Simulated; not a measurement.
# GaPHCl (singlet): correlated methods under varied settings at a displaced geometry (v2)

What do other methods and options give for GaPHCl (singlet) at this geometry, and how long do they take?

The runs use an electronic-structure code, Gaussian basis; the settings change from run to run.

12 further runs of the same task are left out: 6 that didn't finish, 6 set aside as unsound or not needed. Runs told in other sessions of the task aren't counted.

## (1) What is computed

The geometry is a PBE0/def2-TZVP stationary point (not a proven minimum) with its atoms shifted at random (size 0.100 Å). No spin-orbit coupling is included. The filled d shell of Ga may be among the frozen orbitals whatever the setting's name suggests.

4 atoms, charge 0, spin multiplicity 1.

Atoms are counted from 1 here; the program's logs count them from 0.

Bond lengths: Cl1–Ga2 2.106 Å, Ga2–P3 2.147 Å, P3–H4 1.384 Å. Angles: Cl1–Ga2–P3 172.9°, Ga2–P3–H4 81.4°.

## (2) CCSD(T) on UHF/6-31G

in.yaml reads:

```yaml
crystal:
  periodic: [false, false, false]
  atoms:
    - {symbol: Cl, position_ang: [0.064561, -0.288582, 2.610482]}
    - {symbol: Ga, position_ang: [-0.100286, -0.292326, 0.510659]}
    - {symbol: P, position_ang: [-0.023694, -0.396836, -1.631997]}
    - {symbol: H, position_ang: [0.059419, 0.977744, -1.489144]}
basis:
  gaussian: {orbitals: 6-31G}
magnetization: {spin_polarized: true, initial_magnetization: 0}
correlation: {method: ccsd_t, electrons: outside_noble_gas}
output: {forces: true}
```

Launch:

```sh
$ dft run in.yaml --threads 1 --pin off --events-out ev --progress --plain --max-ram 2393MiB
```

What it wrote (excerpt; [...] marks lines left out):

```text
Functional definition: HF
  name "HF"
  cite "Fock, Z. Phys. 61, 126 (1930) doi:10.1007/BF01340294"
  parent pbe
[...]
567 factors; integrals over basis functions are off by at most 2.3e-4 eV
[...]
mean field -74114.96080463 eV, -2723.6745726454 hartree, gradient 2.3e-6 eV, S^2 0.000000; 4 other end points of the search recorded, 0 dependent functions left out
determinant -74114.96080463 eV, -2723.6745726454 hartree, with singles and doubles -74119.18808597 eV, -2723.8299223692 hartree
determinant -74113.05795306 eV, -2723.6046441401 hartree, with singles and doubles -74116.67267217 eV, -2723.7374826173 hartree
determinant -74112.38412010 eV, -2723.5798812354 hartree, with singles and doubles -74116.03767192 eV, -2723.7141467885 hartree
24 core orbitals not correlated: weight in the atoms' cores, before any rotation towards them, 0.939 or more for the frozen orbitals, at most 0.053 for the correlated occupied ones
reference -74114.96080463 eV, -2723.6745726454 hartree; 8, 8 occupied and 25, 25 virtual orbitals, 567 factors
second order -3.62957064 eV of doubles, -0.00000000 eV of singles
cycle   1  -4.22749335 eV  change   -2.1e-4 eV  update   8.2e-4
[...]
cycle  10  -4.22748569 eV  change   -2.0e-7 eV  update   2.8e-7
perturbative correction -0.14423008 eV, -0.0053003577 hartree
[...]
Total energy: -74119.33252040 eV, -2723.8352302366 hartree
Atom 0 at     0.064561    -0.288582     2.610482 Å, force     0.098836    -0.020128     1.885655 eV/Å
Atom 1 at    -0.100286    -0.292326     0.510659 Å, force    -0.114506    -0.112961    -0.488826 eV/Å
Atom 2 at    -0.023694    -0.396836    -1.631997 Å, force    -0.118662    -1.990620    -1.267994 eV/Å
Atom 3 at     0.059419     0.977744    -1.489144 Å, force     0.134332     2.123709    -0.128835 eV/Å
Dipole moment:    -0.024160     0.134208     0.084888 e Å
```

Run time: 10 s. Hardware: 1 thread of Arm Neoverse V1, shared host.

From the report: ⟨S²⟩ of the determinant 0.000 (pure singlet: 0.00); correlation -4.3717 eV; T1 0.024; largest double amplitude 0.08.

## (3) MP2 on RHF/cc-pVDZ

in.yaml, as its differences from that of step 2:

```diff
@@ -8,5 +8,4 @@
 basis:
-  gaussian: {orbitals: 6-31G}
-magnetization: {spin_polarized: true, initial_magnetization: 0}
-correlation: {method: ccsd_t, electrons: outside_noble_gas}
-output: {forces: true}
+  gaussian: {orbitals: cc-pVDZ}
+magnetization: {spin_polarized: false}
+correlation: {method: mp2, electrons: outside_noble_gas}
```

The command is unchanged.

What it wrote:

```text
Functional definition: HF
  name "HF"
  cite "Fock, Z. Phys. 61, 126 (1930) doi:10.1007/BF01340294"
  parent pbe
  exchange = exact_x
  correlation = 0
757 factors; integrals over basis functions are off by at most 1.2e-3 eV
mean field evaluation 1: about -74124.5856 eV, gradient 1.7e1 eV
mean field evaluation 2: about -74124.5943 eV, gradient 1.7e1 eV
mean field evaluation 4: about -74125.7312 eV, gradient 1.6e0 eV
mean field evaluation 8: about -74125.7603 eV, gradient 3.5e-3 eV
mean field -74125.76033479 eV, -2724.0714480585 hartree, gradient 3.3e-6 eV, S^2 0.000000; 0 other end points of the search recorded, 0 dependent functions left out
24 core orbitals not correlated: weight in the atoms' cores, before any rotation towards them, 0.970 or more for the frozen orbitals, at most 0.027 for the correlated occupied ones
reference -74125.76033479 eV, -2724.0714480585 hartree; 8, 8 occupied and 36, 36 virtual orbitals, 757 factors
second order -8.30941526 eV of doubles, -0.00000000 eV of singles
Total energy: -74134.06975005 eV, -2724.3768134371 hartree
```

Run time: 1.4 s. Hardware: 1 thread of Arm Neoverse V1, shared host.

## (4) HF/def2-mTZVP

in.yaml, as its differences from that of step 3:

```diff
@@ -8,4 +8,6 @@
 basis:
-  gaussian: {orbitals: cc-pVDZ}
+  gaussian: {orbitals: def2-mTZVP}
 magnetization: {spin_polarized: false}
-correlation: {method: mp2, electrons: outside_noble_gas}
+hamiltonian: {xc: hf}
+accuracy: high
+output: {forces: true, orbitals: {seedname: orbitals}}
```

Launched as before.

What it wrote (excerpt; [...] marks lines left out):

```text
Functional definition: HF
  name "HF"
  cite "Fock, Z. Phys. 61, 126 (1930) doi:10.1007/BF01340294"
  parent pbe
[...]
1423 factors; integrals over basis functions are off by at most 8.6e-9 eV
[...]
mean field -74126.66654851 eV, -2724.1047507985 hartree, gradient 1.6e-8 eV, S^2 0.000000; 0 other end points of the search recorded, 0 dependent functions left out
[...]
reference -74126.66654851 eV, -2724.1047507985 hartree; 32, 32 occupied and 51, 51 virtual orbitals, 1423 factors
Total energy: -74126.66654851 eV, -2724.1047507985 hartree
Atom 0 at     0.064561    -0.288582     2.610482 Å, force    -0.040075     0.051865     0.413967 eV/Å
Atom 1 at    -0.100286    -0.292326     0.510659 Å, force     0.085429    -0.301983    -0.089566 eV/Å
Atom 2 at    -0.023694    -0.396836    -1.631997 Å, force    -0.124621    -0.782699    -0.095296 eV/Å
Atom 3 at     0.059419     0.977744    -1.489144 Å, force     0.079266     1.032817    -0.229105 eV/Å
Dipole moment:    -0.042825     0.135322     0.383983 e Å
```

Wall time 4.3 s (1 thread of Arm Neoverse V1, shared host).

## (5) CCSD on UHF/STO-3G

in.yaml, as its differences from that of step 4:

```diff
@@ -8,6 +8,6 @@
 basis:
-  gaussian: {orbitals: def2-mTZVP}
-magnetization: {spin_polarized: false}
-hamiltonian: {xc: hf}
+  gaussian: {orbitals: STO-3G}
+magnetization: {spin_polarized: true, initial_magnetization: 0}
+correlation: {method: ccsd, electrons: outside_noble_gas}
 accuracy: high
-output: {forces: true, orbitals: {seedname: orbitals}}
+scf: {lower_state_search: off}
```

Launched as before.

What it wrote (excerpt; [...] marks lines left out):

```text
Functional definition: HF
  name "HF"
  cite "Fock, Z. Phys. 61, 126 (1930) doi:10.1007/BF01340294"
  parent pbe
[...]
586 factors; integrals over basis functions are off by at most 8.2e-9 eV
[...]
mean field -73279.64242141 eV, -2692.9771882612 hartree, gradient 2.8e-8 eV, S^2 0.000000; 0 other end points of the search recorded, 0 dependent functions left out
24 core orbitals not correlated, not the lowest: weight in the atoms' cores, before any rotation towards them, 0.515 or more for the frozen orbitals, at most 0.300 for the correlated occupied ones
reference -73279.64242141 eV, -2692.9771882612 hartree; 8, 8 occupied and 5, 5 virtual orbitals, 586 factors
second order -2.22395033 eV of doubles, -0.00000000 eV of singles
cycle   1  -2.50977935 eV  change   -2.9e-1 eV  update   9.9e-2
[...]
cycle  23  -2.79954098 eV  change  -9.0e-10 eV  update   1.1e-9
Total energy: -73282.44196239 eV, -2693.0800694947 hartree
Checks for a lower state left out: stability, starts, cluster_reference, orbital_swaps, neighbouring_geometries, increment
```

It took 0.64 s on 1 thread of Arm Neoverse V1, shared host.

From the report: ⟨S²⟩ of the determinant 0.000 (pure singlet: 0.00); correlation -2.7995 eV; T1 0.020; largest double amplitude 0.23.

## (6) CCSD/6-31G*

in.yaml reads:

```yaml
crystal:
  periodic: [false, false, false]
  atoms:
    - {symbol: Cl, position_ang: [0.064561, -0.288582, 2.610482]}
    - {symbol: Ga, position_ang: [-0.100286, -0.292326, 0.510659]}
    - {symbol: P, position_ang: [-0.023694, -0.396836, -1.631997]}
    - {symbol: H, position_ang: [0.059419, 0.977744, -1.489144]}
basis:
  gaussian: {orbitals: "6-31G*"}
magnetization: {spin_polarized: false}
hamiltonian: {xc: {name: B3LYP}, pseudopotentials: {relativity: none}}
correlation: {method: ccsd, electrons: valence}
```

The command is unchanged.

What it wrote (excerpt; [...] marks lines left out):

```text
Functional definition: B3LYP
  name "B3LYP"
  cite "Stephens, Devlin, Chabalowski & Frisch, J. Phys. Chem. 98, 11623 (1994) doi:10.1021/j100096a001"
  cite "Becke, Phys. Rev. A 38, 3098 (1988) doi:10.1103/PhysRevA.38.3098"
  cite "Lee, Yang & Parr, Phys. Rev. B 37, 785 (1988) doi:10.1103/PhysRevB.37.785"
  cite "Vosko, Wilk & Nusair, Can. J. Phys. 58, 1200 (1980) doi:10.1139/p80-159"
[...]
672 factors; integrals over basis functions are off by at most 9.1e-4 eV
[...]
mean field -74200.27933260 eV, -2726.8099707173 hartree, gradient 1.1e-6 eV, S^2 0.000000; 0 other end points of the search recorded, 0 dependent functions left out
19 core orbitals not correlated: weight in the atoms' cores, before any rotation towards them, 1.000 or more for the frozen orbitals, at most 0.000 for the correlated occupied ones
reference -74116.97504193 eV, -2723.7485945009 hartree; 13, 13 occupied and 43, 43 virtual orbitals, 672 factors
second order -13.73717561 eV of doubles, -0.54587325 eV of singles
cycle   1  -13.25684914 eV  change     1.0e0 eV  update   1.2e-1
[...]
cycle  12  -13.88138656 eV  change    1.5e-5 eV  update   6.2e-6
Total energy: -74130.85642849 eV, -2724.2587260478 hartree
```

It took 5.5 s on 1 thread of Arm Neoverse V1, shared host.

From the report: correlation -13.8814 eV; T1 0.013; largest double amplitude 0.07. The orbitals are Kohn-Sham ones, so correlation energy and T1 don't compare with those on Hartree-Fock orbitals.

## (7) CCSD(T) on UHF/cc-pVDZ

in.yaml reads:

```yaml
crystal:
  periodic: [false, false, false]
  atoms:
    - {symbol: Cl, position_ang: [0.064561, -0.288582, 2.610482]}
    - {symbol: Ga, position_ang: [-0.100286, -0.292326, 0.510659]}
    - {symbol: P, position_ang: [-0.023694, -0.396836, -1.631997]}
    - {symbol: H, position_ang: [0.059419, 0.977744, -1.489144]}
basis:
  gaussian: {orbitals: cc-pVDZ}
magnetization: {spin_polarized: true, initial_magnetization: 0}
correlation: {method: ccsd_t, electrons: valence}
scf: {lower_state_search: full}
output: {forces: true}
```

The command is unchanged.

What it wrote (excerpt; [...] marks lines left out):

```text
Functional definition: HF
  name "HF"
  cite "Fock, Z. Phys. 61, 126 (1930) doi:10.1007/BF01340294"
  parent pbe
[...]
757 factors; integrals over basis functions are off by at most 1.2e-3 eV
[...]
mean field -74125.76033479 eV, -2724.0714480585 hartree, gradient 4.7e-6 eV, S^2 0.000000; 6 other end points of the search recorded, 0 dependent functions left out
determinant -74125.76033479 eV, -2724.0714480585 hartree, with singles and doubles -74135.46967771 eV, -2724.4282598296 hartree
determinant -74123.85191799 eV, -2724.0013150349 hartree, with singles and doubles -74132.91085761 eV, -2724.3342249254 hartree
determinant -74123.22791987 eV, -2723.9783835269 hartree, with singles and doubles -74132.37134664 eV, -2724.3143982631 hartree
19 core orbitals not correlated: weight in the atoms' cores, before any rotation towards them, 1.000 or more for the frozen orbitals, at most 0.000 for the correlated occupied ones
reference -74125.76033479 eV, -2724.0714480585 hartree; 13, 13 occupied and 36, 36 virtual orbitals, 757 factors
second order -8.84330003 eV of doubles, -0.00000000 eV of singles
cycle   1  -9.70910170 eV  change    2.4e-4 eV  update   8.1e-4
[...]
cycle  11  -9.70917445 eV  change   -1.7e-7 eV  update   1.9e-7
perturbative correction -0.36900754 eV, -0.0135607770 hartree
[...]
Total energy: -74135.83851678 eV, -2724.4418144155 hartree
Atom 0 at     0.064561    -0.288582     2.610482 Å, force    -0.010927     0.015774     0.728305 eV/Å
Atom 1 at    -0.100286    -0.292326     0.510659 Å, force     0.054052    -0.084199    -0.206999 eV/Å
Atom 2 at    -0.023694    -0.396836    -1.631997 Å, force    -0.134686    -1.405255    -0.550276 eV/Å
Atom 3 at     0.059419     0.977744    -1.489144 Å, force     0.091560     1.473680     0.028969 eV/Å
Dipole moment:    -0.022597     0.099284     0.209287 e Å
```

Wall time 42 s (1 thread of Arm Neoverse V1, shared host); peak memory 0.31 GiB.

From the report: ⟨S²⟩ of the determinant 0.000 (pure singlet: 0.00); correlation -10.0782 eV; T1 0.015; largest double amplitude 0.06.

## (8) All runs side by side

Where basis and cores are those of an earlier RCCSDT(Q)/cc-pVDZ run (-74135.3252 eV), and the records show the same count of frozen orbitals and kind of state, the miss against it is given; a blank cell means that this couldn't be shown.

```csv
level,correlated,functions,energy (eV),from RCCSDT(Q) (meV),time
CCSD(T) on UHF/6-31G,outside noble gas,57,-74119.3325,,10 s
MP2 on RHF/cc-pVDZ,outside noble gas,68,-74134.0698,1255.4,1.4 s
HF/def2-mTZVP,,83,-74126.6665,,4.3 s
CCSD on UHF/STO-3G,outside noble gas,37,-73282.4420,,0.64 s
CCSD/6-31G* (on B3LYP orbitals),valence,75,-74130.8564,,5.5 s
CCSD(T) on UHF/cc-pVDZ,valence,68,-74135.8385,,42 s
```

## (9) Summary of results

```
quantity                         value
    runs                             6
quickest    CCSD on UHF/STO-3G, 0.64 s
 slowest  CCSD(T) on UHF/cc-pVDZ, 42 s
```

In words: Total energies in different bases, with other cores or another treatment of relativity can't be set against each other. «valence» and «outside noble gas» are the program's key words; the logs give how many orbitals each freezes, and for Ga to Kr the 3d shell needn't follow the word's plain sense. CCSD(T) on UHF/cc-pVDZ took 66 times as long as CCSD on UHF/STO-3G; the jobs differ in more than the method.
